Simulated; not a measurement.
# CaMg3: single points about a listed cell, part 2 of 2

A set of self-consistent runs on CaMg3 under random distortions, further strains and shifts, distortions that keep the symmetry, other functionals, to map its energy surface near the listed cell.

DFT PBEsol, scalar-relativistic, plane waves, PAW. Earlier steps stand in the parts before.

### 5 Functional and cell changed: LDA

What differs from the listed cell: strain xx, yy, zz, yz, xz, xy = +0.3, +0.3, +6.3, +0.0, +0.0, +0.0 %; atoms moved by 0.06 Å root mean square, at most 0.08 Å.

input.yaml

```yaml
crystal:
  lattice:
    - [3.4188924046, 0.0, 0.0]
    - [-1.7094462023, 2.9608476752, 0.0]
    - [0.0, 0.0, 11.564851844]
  atoms:
    - { symbol: Ca, position: [0.0, 0.0, 0.5] }
    - { symbol: Mg, position: [0.0, 0.0, 0.0] }
    - { symbol: Mg, position: [0.66666667, 0.33333333, 0.772346488] }
    - { symbol: Mg, position: [0.66666667, 0.33333333, 0.227653512] }
basis:
  ecutwfc: 420
kpoints:
  mp_grid: { grid: [15, 15, 4] }
hamiltonian:
  xc: lda
scf:
  occupations: { method: gaussian, width: 0.1 }
output:
  forces: true
  stress: true
  eigenvalues: true
  populations: true
```

Output, cut to the lines that bear on the results:

```text
Warning: RAYON_NUM_THREADS=1 ignored (pool sized by the plan → 1); use --threads N
[...]
Pseudopotentials: kind: paw
Pseudopotential: Ca, paw, valence charge 10, recommended cutoff 420 eV (normal), Ca.paw
Pseudopotential: Mg, paw, valence charge 10, recommended cutoff 420 eV (normal), Mg.paw
Functional definition: SPW92
[...]
Crystal: 4 atoms, lattice volume = 117.069 Å³
Basis set: ecut = 420 eV, 2307 PW (Γ)
Bands: 24, of which v1, the nominal top of the filled ones, is band 20 counted from 1 (19 counted from 0)
Symmetry: 12 space group operations
Space group: P-6m2 (ITA 187), of the structure as read, at distance tolerance 4.9e-5 Å
k-points: 81 of 900 (time reversal used)
[...]
SCF iter   1: F=—  HF=-7476.974709 eV  |F-HF|=—  |Δ(HF+E_count)|=         —  Δρ=7.12e-3  dr2=7.07e-1  ethr=1.77e-3  ⟨swp⟩=7.1  Hψ=9387  notcnv=0
[...]
SCF iter   8: F=-7476.929935 eV  HF=-7476.929935 eV  |F-HF|=1.05e-9  |Δ(HF+E_count)|=   7.65e-9  Δρ=1.13e-6  dr2=2.75e-9  ethr=2.50e-10  ⟨swp⟩=5.0  Hψ=6799  notcnv=0
[...]
SCF converged after 8 iterations
Free energy (F): -7476.929935 eV
[...]
E sigma→0 (E₀):  -7476.924573 eV
Entropy (-TS):   -0.010725 eV (-2.681 meV/atom)
Fermi energy:    4.682020 eV
[...]
--- Forces (eV/Å), atoms counted from 1 ---
  atom   1  Ca     0.00000000    -0.00000000     0.00000000
  atom   2  Mg     0.00000000    -0.00000000     0.00000000
  atom   3  Mg     0.00000000     0.00000000    -0.12548046
  atom   4  Mg     0.00000000     0.00000000     0.12548046
[...]
--- Stress (GPa, compression-positive) ---
       -2.012486       0.000000       0.000000
        0.000000      -2.012486       0.000000
        0.000000       0.000000      -5.315476
  P = ⅓ Tr σ = -3.1135 GPa (-31.135 kbar)
--- Band table (eV; the first three rows and the last of 81) ---
[... band rows left out ...]
[...]
--- Löwdin populations: 4 sites ---
  site symbol       q [e]
     0     Ca      9.3881
     1     Mg      9.5385
     2     Mg      9.5356
     3     Mg      9.5356
  spilling = 0.050056 (of n_electrons = 40.000000)
```

Run time: 18 s. Hardware: 1 thread of an Arm CPU, shared host; peak memory 0.4 GiB.

Site by site:

| atom | Löwdin electrons |
| --- | --- |
| Ca1 | 9.39 |
| Mg2 | 9.54 |
| Mg3 | 9.54 |
| Mg4 | 9.54 |

The Löwdin counts miss 2.00 of the 40 electrons, which the atomic orbitals do not span, so they are no charges.

### 6 A change within a subgroup

Against the listed cell: strain xx, yy, zz, yz, xz, xy = +2.3, +2.3, +1.1, -1.0, +0.0, +0.0 %; atoms moved by 0.25 Å root mean square, at most 0.27 Å.

input.yaml

```yaml
crystal:
  lattice:
    - [3.4863920752, 0.0, 0.0]
    - [-1.7431960376, 3.0215774102, -0.0295234492]
    - [0.0, -0.10880675, 11.0019945262]
  atoms:
    - { symbol: Ca, position: [0.0342261954, 0.0684523907, 0.4887394724] }
    - { symbol: Mg, position: [0.0220436236, 0.0440872473, -0.0209634809] }
    - { symbol: Mg, position: [0.6285622148, 0.2571244196, 0.7780756113] }
    - { symbol: Mg, position: [0.6485013062, 0.2970026024, 0.2541483973] }
basis:
  ecutwfc: 420
kpoints:
  mp_grid: { grid: [12, 12, 4] }
hamiltonian:
  xc: pbesol
scf:
  occupations: { method: gaussian, width: 0.1 }
output:
  forces: true
  stress: true
  eigenvalues: true
  populations: true
```

Output, cut to the lines that bear on the results:

```text
Warning: RAYON_NUM_THREADS=1 ignored (pool sized by the plan → 1); use --threads N
[...]
[... 4 set-up lines as earlier in the session ...]
[...]
Crystal: 4 atoms, lattice volume = 115.888 Å³
Basis set: ecut = 420 eV, 2255 PW (Γ), exchange–correlation on 48×48×150 points (8 copies of the dense FFT grid, shifted against one another)
Bands: 24, of which v1, the nominal top of the filled ones, is band 20 counted from 1 (19 counted from 0)
Symmetry: 2 space group operations
Space group: Cm (ITA 8), of the structure as read, at distance tolerance 4.9e-5 Å
k-points: 164 of 576 (time reversal used)
[...]
SCF converged after 7 iterations
Free energy (F): -7529.250767 eV
[...]
E sigma→0 (E₀):  -7529.243934 eV
Entropy (-TS):   -0.013666 eV (-3.417 meV/atom)
Fermi energy:    4.880002 eV
[...]
--- Forces (eV/Å), atoms counted from 1 ---
  atom   1  Ca     0.00000000    -0.13904854     0.63179224
  atom   2  Mg     0.00000000    -0.17181154     0.84497973
  atom   3  Mg     0.00000000     0.18814468    -0.75937227
  atom   4  Mg     0.00000000     0.12271215    -0.71749420
[...]
--- Stress (GPa, compression-positive) ---
        0.614940       0.000000       0.000000
        0.000000      -1.996925      -0.685896
        0.000000      -0.685896      -0.387485
  P = ⅓ Tr σ = -0.5898 GPa (-5.898 kbar)
--- Band table (eV; the first three rows and the last of 164) ---
[... band rows left out ...]
[...]
--- Löwdin populations: 4 sites ---
  site symbol       q [e]
     0     Ca      9.3694
     1     Mg      9.5250
     2     Mg      9.5143
     3     Mg      9.5454
  spilling = 0.051146 (of n_electrons = 40.000000)
```

Run time: 40 s. Hardware: 1 thread of an Arm CPU, shared host; peak memory 0.55 GiB.

Per atom:

| atom | Löwdin electrons |
| --- | --- |
| Ca1 | 9.37 |
| Mg2 | 9.53 |
| Mg3 | 9.51 |
| Mg4 | 9.55 |

The Löwdin counts miss 2.05 of the 40 electrons, which the atomic orbitals do not span, so they are no charges.

### 7 A distortion that keeps the symmetry

What differs from the listed cell: strain xx, yy, zz, yz, xz, xy = -2.0, -2.0, -3.5, +0.0, +0.0, +0.0 %; atoms moved by 0.25 Å root mean square, at most 0.35 Å.

input.yaml

```yaml
crystal:
  lattice:
    - [3.3408927853, 0.0, 0.0]
    - [-1.6704463927, 2.8932980234, 0.0]
    - [0.0, 0.0, 10.499851375]
  atoms:
    - { symbol: Ca, position: [0.0, 0.0, 0.5] }
    - { symbol: Mg, position: [0.0, 0.0, 0.0] }
    - { symbol: Mg, position: [0.66666667, 0.33333333, 0.7320542999] }
    - { symbol: Mg, position: [0.66666667, 0.33333333, 0.2679457001] }
basis:
  ecutwfc: 420
kpoints:
  mp_grid: { grid: [15, 15, 4] }
hamiltonian:
  xc: pbesol
scf:
  occupations: { method: gaussian, width: 0.1 }
output:
  forces: true
  stress: true
  eigenvalues: true
  populations: true
```

Output, cut to the lines that bear on the results:

```text
Warning: RAYON_NUM_THREADS=1 ignored (pool sized by the plan → 1); use --threads N
[...]
[... 4 set-up lines as earlier in the session ...]
[...]
Crystal: 4 atoms, lattice volume = 101.494 Å³
Basis set: ecut = 420 eV, 1991 PW (Γ), exchange–correlation on 48×48×144 points (8 copies of the dense FFT grid, shifted against one another)
Bands: 24, of which v1, the nominal top of the filled ones, is band 20 counted from 1 (19 counted from 0)
[... 1 set-up line as earlier in the session ...]
Space group: P-6m2 (ITA 187), of the structure as read, at distance tolerance 4.7e-5 Å
k-points: 81 of 900 (time reversal used)
[...]
SCF converged after 8 iterations
Free energy (F): -7529.190434 eV
[...]
E sigma→0 (E₀):  -7529.183855 eV
Entropy (-TS):   -0.013157 eV (-3.289 meV/atom)
Fermi energy:    5.865629 eV
[...]
--- Forces (eV/Å), atoms counted from 1 ---
  atom   1  Ca     0.00000000    -0.00000000     0.00000000
  atom   2  Mg     0.00000000     0.00000000     0.00000000
  atom   3  Mg     0.00000000     0.00000000     1.16627388
  atom   4  Mg     0.00000000     0.00000000    -1.16627388
[...]
--- Stress (GPa, compression-positive) ---
        2.566256       0.000000       0.000000
       -0.000000       2.566256       0.000000
        0.000000       0.000000       4.532581
  P = ⅓ Tr σ = 3.2217 GPa (32.217 kbar)
--- Band table (eV; the first three rows and the last of 81) ---
[... band rows left out ...]
[...]
--- Löwdin populations: 4 sites ---
  site symbol       q [e]
     0     Ca      9.3597
     1     Mg      9.5196
     2     Mg      9.5246
     3     Mg      9.5246
  spilling = 0.051788 (of n_electrons = 40.000000)
```

Wall time 18 s (1 thread of an Arm CPU, shared host); peak memory 0.44 GiB.

Per atom:

| atom | Löwdin electrons |
| --- | --- |
| Ca1 | 9.36 |
| Mg2 | 9.52 |
| Mg3 | 9.52 |
| Mg4 | 9.52 |

The Löwdin counts miss 2.07 of the 40 electrons, which the atomic orbitals do not span, so they are no charges.

### 8 Summary of results

What follows sums up all 2 parts.

```
step                                             case  energy (meV/atom)  pressure (GPa)  largest force (eV/Å)  gap on the mesh (eV)
   2  another functional, on a distorted cell: r2SCAN                n/a            -0.7                  0.08                  0.00
   3                  a change within the space group               +0.0             0.1                  0.56                  0.00
   4           random moves and strain, cell strained              +9.3*            -2.6                  0.15                  0.00
   5                 functional and cell changed: LDA                n/a            -3.1                  0.13                  0.00
   6                       a change within a subgroup             +61.0*            -0.6                  0.86                  0.00
   7             a distortion that keeps the symmetry              +76.0             3.2                  1.17                  0.00
```

Energies are counted from step 3, with the smearing taken to zero; a star marks another k mesh, which can shift energies by itself, so starred rows don't rank against the others. Other atoms or functionals have another zero of energy (n/a). A gap of 0.00 means none on the mesh at this level.

Among the distorted cells of the listed formula and level the largest force, 1.17 eV/Å, comes in step 7, shared by 2 atoms. The pressure is 3.2 GPa in the smallest cell and -2.6 GPa in the largest; between them shape and moved atoms count too. The distorted cells of the listed formula and level show no gap on the mesh.
